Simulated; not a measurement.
# In2O3: scans of the energy surface, part 2 of 2

Aim: for In2O3, get the zone-centre phonons and trace the energy along mode 4.

DFT LDA, scalar-relativistic, plane waves, PAW. The steps go on from the part before.

## (8) Point x = 0.050 Å

Contents of input.yaml:

```yaml
crystal:
  lattice:
    - [2.7308926344, 1.5766815976, 4.7907162542]
    - [-2.7308926344, 1.5766815976, 4.7907162542]
    - [0.0, -3.1533631952, 4.7907162542]
  atoms:
    - { symbol: In, position: [0.3611567888, 0.3611567888, 0.3611567888] }
    - { symbol: In, position: [0.145801113, 0.145801113, 0.145801113] }
    - { symbol: In, position: [0.6388432112, 0.6388432112, 0.6388432112] }
    - { symbol: In, position: [0.854198887, 0.854198887, 0.854198887] }
    - { symbol: O, position: [0.547783155, 0.9567176694, 0.2472787847] }
    - { symbol: O, position: [0.2472787847, 0.547783155, 0.9567176694] }
    - { symbol: O, position: [0.9567176694, 0.2472787847, 0.547783155] }
    - { symbol: O, position: [0.452216845, 0.0432823306, 0.7527212153] }
    - { symbol: O, position: [0.7527212153, 0.452216845, 0.0432823306] }
    - { symbol: O, position: [0.0432823306, 0.7527212153, 0.452216845] }
basis:
  ecutwfc: 420
kpoints:
  mp_grid: { grid: [6, 6, 6] }
hamiltonian:
  xc: lda
scf:
  occupations: { method: gaussian, width: 0.05 }
output:
  forces: true
  stress: true
  eigenvalues: true
```

On the command line:

```bash
dft run input.yaml --threads 2 --pin off --max-ram 5120MiB --backend cpu --events-out ev --progress --plain --runs-dir out
```

The program printed (excerpt; [...] marks lines left out):

```text
[...]
SCF converged after 7 iterations
Free energy (F): -25161.333488 eV
[...]
E sigma→0 (E₀):  -25161.333488 eV
Fermi energy:    9.535259 eV
[...]
--- Forces (eV/Å), atoms counted from 1 ---
  atom   1  In     0.00000000    -0.00000000    -0.32401177
  atom   2  In     0.00000000    -0.00000000    -0.35799603
  atom   3  In    -0.00000000     0.00000000     0.32401177
  atom   4  In    -0.00000000     0.00000000     0.35799603
  atom   5  O      0.01932325    -0.01577650    -0.00769692
  atom   6  O      0.00400123     0.02462268    -0.00769692
  atom   7  O     -0.02332448    -0.00884617    -0.00769692
  atom   8  O     -0.01932325     0.01577650     0.00769692
[...]
--- Stress (GPa, compression-positive) ---
        0.061737      -0.000000      -0.000000
        0.000000       0.061737      -0.000000
       -0.000000      -0.000000       0.067011
  P = ⅓ Tr σ = 0.0635 GPa (0.635 kbar)
--- Band table (eV; the first three rows and the last of 40) ---
[...]
```

Wall time 8.2 s (2 threads of Arm Neoverse V2, shared host); peak memory 0.49 GiB.

## (9) Point x = 0.175 Å

Contents of input.yaml:

```yaml
crystal:
  lattice:
    - [2.7308926344, 1.5766815976, 4.7907162542]
    - [-2.7308926344, 1.5766815976, 4.7907162542]
    - [0.0, -3.1533631952, 4.7907162542]
  atoms:
    - { symbol: In, position: [0.3698541661, 0.3698541661, 0.3698541661] }
    - { symbol: In, position: [0.1544984903, 0.1544984903, 0.1544984903] }
    - { symbol: In, position: [0.6301458339, 0.6301458339, 0.6301458339] }
    - { symbol: In, position: [0.8455015097, 0.8455015097, 0.8455015097] }
    - { symbol: O, position: [0.5534091854, 0.9623436998, 0.2404757466] }
    - { symbol: O, position: [0.2404757466, 0.5534091854, 0.9623436998] }
    - { symbol: O, position: [0.9623436998, 0.2404757466, 0.5534091854] }
    - { symbol: O, position: [0.4465908146, 0.0376563002, 0.7595242534] }
    - { symbol: O, position: [0.7595242534, 0.4465908146, 0.0376563002] }
    - { symbol: O, position: [0.0376563002, 0.7595242534, 0.4465908146] }
basis:
  ecutwfc: 420
kpoints:
  mp_grid: { grid: [6, 6, 6] }
hamiltonian:
  xc: lda
scf:
  occupations: { method: gaussian, width: 0.05 }
output:
  forces: true
  stress: true
  eigenvalues: true
```

On the command line:

```bash
dft run input.yaml --threads 2 --pin off --max-ram 5120MiB --backend cpu --events-out ev --progress --plain --runs-dir out
```

The program printed (excerpt; [...] marks lines left out):

```text
Warning: RAYON_NUM_THREADS=2 ignored (pool sized by the plan → 2); use --threads N
[...]
Pseudopotentials: kind: paw
Pseudopotential: In, paw, valence charge 13, recommended cutoff 420 eV (normal), In.paw
Pseudopotential: O, paw, valence charge 6, recommended cutoff 420 eV (normal), O.paw
Functional definition: SPW92
[...]
Crystal: 10 atoms, lattice volume = 123.766 Å³
Basis set: ecut = 420 eV, 2417 PW (Γ)
[...]
  atom   5  O      0.23766008    -0.07320833    -0.00650316
  atom   6  O     -0.05542977     0.24242383    -0.00650316
  atom   7  O     -0.18223031    -0.16921550    -0.00650316
  atom   8  O     -0.23766008     0.07320833     0.00650316
[...]
--- Stress (GPa, compression-positive) ---
        0.813551      -0.000000      -0.000000
        0.000000       0.813551      -0.000000
       -0.000000      -0.000000       0.924475
  P = ⅓ Tr σ = 0.8505 GPa (8.505 kbar)
--- Band table (eV; the first three rows and the last of 40) ---
[...]
```

Wall time 8.2 s (2 threads of Arm Neoverse V2, shared host); peak memory 0.5 GiB.

## (10) x = 0.125 Å

Contents of input.yaml:

```yaml
crystal:
  lattice:
    - [2.7308926344, 1.5766815976, 4.7907162542]
    - [-2.7308926344, 1.5766815976, 4.7907162542]
    - [0.0, -3.1533631952, 4.7907162542]
  atoms:
    - { symbol: In, position: [0.3663752152, 0.3663752152, 0.3663752152] }
    - { symbol: In, position: [0.1510195394, 0.1510195394, 0.1510195394] }
    - { symbol: In, position: [0.6336247848, 0.6336247848, 0.6336247848] }
    - { symbol: In, position: [0.8489804606, 0.8489804606, 0.8489804606] }
    - { symbol: O, position: [0.5511587733, 0.9600932877, 0.2431969619] }
    - { symbol: O, position: [0.2431969619, 0.5511587733, 0.9600932877] }
    - { symbol: O, position: [0.9600932877, 0.2431969619, 0.5511587733] }
    - { symbol: O, position: [0.4488412267, 0.0399067123, 0.7568030381] }
    - { symbol: O, position: [0.7568030381, 0.4488412267, 0.0399067123] }
    - { symbol: O, position: [0.0399067123, 0.7568030381, 0.4488412267] }
basis:
  ecutwfc: 420
kpoints:
  mp_grid: { grid: [6, 6, 6] }
hamiltonian:
  xc: lda
scf:
  occupations: { method: gaussian, width: 0.05 }
output:
  forces: true
  stress: true
  eigenvalues: true
```

On the command line:

```bash
dft run input.yaml --threads 2 --pin off --max-ram 5120MiB --backend cpu --events-out ev --progress --plain --runs-dir out
```

The program printed (excerpt; [...] marks lines left out):

```text
[...]
SCF converged after 7 iterations
Free energy (F): -25161.149234 eV
[...]
E sigma→0 (E₀):  -25161.149234 eV
Fermi energy:    9.522828 eV
[...]
--- Forces (eV/Å), atoms counted from 1 ---
  atom   1  In     0.00000000     0.00000000    -0.74895177
  atom   2  In     0.00000000     0.00000000    -0.95960908
  atom   3  In    -0.00000000    -0.00000000     0.74895177
  atom   4  In    -0.00000000    -0.00000000     0.95960908
  atom   5  O      0.12095407    -0.04559240    -0.01233055
  atom   6  O     -0.02099285     0.12754550    -0.01233055
  atom   7  O     -0.09996121    -0.08195309    -0.01233055
  atom   8  O     -0.12095407     0.04559240     0.01233055
[...]
--- Stress (GPa, compression-positive) ---
        0.411054      -0.000000      -0.000000
        0.000000       0.411054      -0.000000
       -0.000000      -0.000000       0.465636
  P = ⅓ Tr σ = 0.4292 GPa (4.292 kbar)
--- Band table (eV; the first three rows and the last of 40) ---
[...]
```

It took 8.2 s on 2 threads of Arm Neoverse V2, shared host; peak memory 0.49 GiB.

## (11) At x = 0.075 Å

Contents of input.yaml:

```yaml
crystal:
  lattice:
    - [2.7308926344, 1.5766815976, 4.7907162542]
    - [-2.7308926344, 1.5766815976, 4.7907162542]
    - [0.0, -3.1533631952, 4.7907162542]
  atoms:
    - { symbol: In, position: [0.3628962643, 0.3628962643, 0.3628962643] }
    - { symbol: In, position: [0.1475405885, 0.1475405885, 0.1475405885] }
    - { symbol: In, position: [0.6371037357, 0.6371037357, 0.6371037357] }
    - { symbol: In, position: [0.8524594115, 0.8524594115, 0.8524594115] }
    - { symbol: O, position: [0.5489083611, 0.9578428755, 0.2459181771] }
    - { symbol: O, position: [0.2459181771, 0.5489083611, 0.9578428755] }
    - { symbol: O, position: [0.9578428755, 0.2459181771, 0.5489083611] }
    - { symbol: O, position: [0.4510916389, 0.0421571245, 0.7540818229] }
    - { symbol: O, position: [0.7540818229, 0.4510916389, 0.0421571245] }
    - { symbol: O, position: [0.0421571245, 0.7540818229, 0.4510916389] }
basis:
  ecutwfc: 420
kpoints:
  mp_grid: { grid: [6, 6, 6] }
hamiltonian:
  xc: lda
scf:
  occupations: { method: gaussian, width: 0.05 }
output:
  forces: true
  stress: true
  eigenvalues: true
```

On the command line:

```bash
dft run input.yaml --threads 2 --pin off --max-ram 5120MiB --backend cpu --events-out ev --progress --plain --runs-dir out
```

The program printed (excerpt; [...] marks lines left out):

```text
[...]
SCF converged after 7 iterations
Free energy (F): -25161.289674 eV
[...]
E sigma→0 (E₀):  -25161.289674 eV
Fermi energy:    9.532035 eV
[...]
--- Forces (eV/Å), atoms counted from 1 ---
  atom   1  In     0.00000000    -0.00000000    -0.47359348
  atom   2  In     0.00000000    -0.00000000    -0.54991700
  atom   3  In    -0.00000000     0.00000000     0.47359348
  atom   4  In    -0.00000000     0.00000000     0.54991700
  atom   5  O      0.04347794    -0.02455857    -0.01054890
  atom   6  O     -0.00047063     0.04993229    -0.01054890
  atom   7  O     -0.04300731    -0.02537372    -0.01054890
  atom   8  O     -0.04347794     0.02455857     0.01054890
[...]
--- Stress (GPa, compression-positive) ---
        0.144678      -0.000000      -0.000000
        0.000000       0.144678      -0.000000
       -0.000000      -0.000000       0.161585
  P = ⅓ Tr σ = 0.1503 GPa (1.503 kbar)
--- Band table (eV; the first three rows and the last of 40) ---
[...]
```

It took 8.3 s on 2 threads of Arm Neoverse V2, shared host; peak memory 0.49 GiB.

## (12) x = 0.025 Å

Contents of input.yaml:

```yaml
crystal:
  lattice:
    - [2.7308926344, 1.5766815976, 4.7907162542]
    - [-2.7308926344, 1.5766815976, 4.7907162542]
    - [0.0, -3.1533631952, 4.7907162542]
  atoms:
    - { symbol: In, position: [0.3594173134, 0.3594173134, 0.3594173134] }
    - { symbol: In, position: [0.1440616376, 0.1440616376, 0.1440616376] }
    - { symbol: In, position: [0.6405826866, 0.6405826866, 0.6405826866] }
    - { symbol: In, position: [0.8559383624, 0.8559383624, 0.8559383624] }
    - { symbol: O, position: [0.5466579489, 0.9555924633, 0.2486393924] }
    - { symbol: O, position: [0.2486393924, 0.5466579489, 0.9555924633] }
    - { symbol: O, position: [0.9555924633, 0.2486393924, 0.5466579489] }
    - { symbol: O, position: [0.4533420511, 0.0444075367, 0.7513606076] }
    - { symbol: O, position: [0.7513606076, 0.4533420511, 0.0444075367] }
    - { symbol: O, position: [0.0444075367, 0.7513606076, 0.4533420511] }
basis:
  ecutwfc: 420
kpoints:
  mp_grid: { grid: [6, 6, 6] }
hamiltonian:
  xc: lda
scf:
  occupations: { method: gaussian, width: 0.05 }
output:
  forces: true
  stress: true
  eigenvalues: true
```

On the command line:

```bash
dft run input.yaml --threads 2 --pin off --max-ram 5120MiB --backend cpu --events-out ev --progress --plain --runs-dir out
```

The program printed (excerpt; [...] marks lines left out):

```text
[...]
SCF converged after 7 iterations
Free energy (F): -25161.359761 eV
[...]
E sigma→0 (E₀):  -25161.359761 eV
Fermi energy:    9.537226 eV
[...]
--- Forces (eV/Å), atoms counted from 1 ---
  atom   1  In     0.00000000    -0.00000000    -0.16620568
  atom   2  In     0.00000000    -0.00000000    -0.17470010
  atom   3  In    -0.00000000     0.00000000     0.16620568
  atom   4  In    -0.00000000     0.00000000     0.17470010
  atom   5  O      0.00484366    -0.00770807    -0.00404863
  atom   6  O      0.00425356     0.00804877    -0.00404863
  atom   7  O     -0.00909722    -0.00034069    -0.00404863
  atom   8  O     -0.00484366     0.00770807     0.00404863
[...]
--- Stress (GPa, compression-positive) ---
        0.012025      -0.000000      -0.000000
        0.000000       0.012025      -0.000000
       -0.000000      -0.000000       0.010384
  P = ⅓ Tr σ = 0.0115 GPa (0.115 kbar)
--- Band table (eV; the first three rows and the last of 40) ---
[...]
```

It took 8.2 s on 2 threads of Arm Neoverse V2, shared host; peak memory 0.5 GiB.

## (13) The scan collected

Collected from the runs (energy zero: the undisturbed cell):

| x (Å) | ΔE (meV/cell) | force along the mode (eV/Å) | pressure (GPa) | gap on the mesh (eV) |
| --- | --- | --- | --- | --- |
| -0.200 | 563.1 | 5.659 | 1.1 | 1.18 |
| -0.100 | 140.2 | 2.809 | 0.3 | 1.27 |
| 0.000 | 0.0 | 0.000 | 0.0 | 1.29 |
| 0.025 | 8.8 | -0.700 | 0.0 | 1.29 |
| 0.050 | 35.0 | -1.402 | 0.1 | 1.28 |
| 0.075 | 78.8 | -2.104 | 0.2 | 1.28 |
| 0.125 | 219.3 | -3.516 | 0.4 | 1.25 |
| 0.150 | 316.0 | -4.226 | 0.6 | 1.23 |
| 0.175 | 430.6 | -4.940 | 0.9 | 1.21 |

Not run, since symmetry makes them alike: 0.200 repeats -0.200, -0.150 repeats 0.150, 0.100 repeats -0.100, -0.050 repeats 0.050. Energy, pressure and gap are the same there.

## (14) Summary of results

What follows sums up all 2 parts.

```
                                                               quantity                  value
                                                                  modes  30 from 0 to 608 cm⁻¹
                   harmonic wavenumber of the mode (freezing in a mode)               127 cm⁻¹
the same from the force at an amplitude of 0.025 Å (freezing in a mode)               127 cm⁻¹
```

What this shows: Normal modes: no mode of this cell is imaginary beyond 10 cm⁻¹; other wave vectors were not probed. Freezing in a mode: the force at the smallest amplitude gives 127 cm⁻¹ against 127 cm⁻¹ from the phonon run, so the curve is close to a parabola there. The undisturbed cell stays the lowest of the sampled points. The gap on the mesh stays between 1.18 and 1.29 eV.

Spin-orbit coupling is left out, though the cell holds In; it can move the gap.
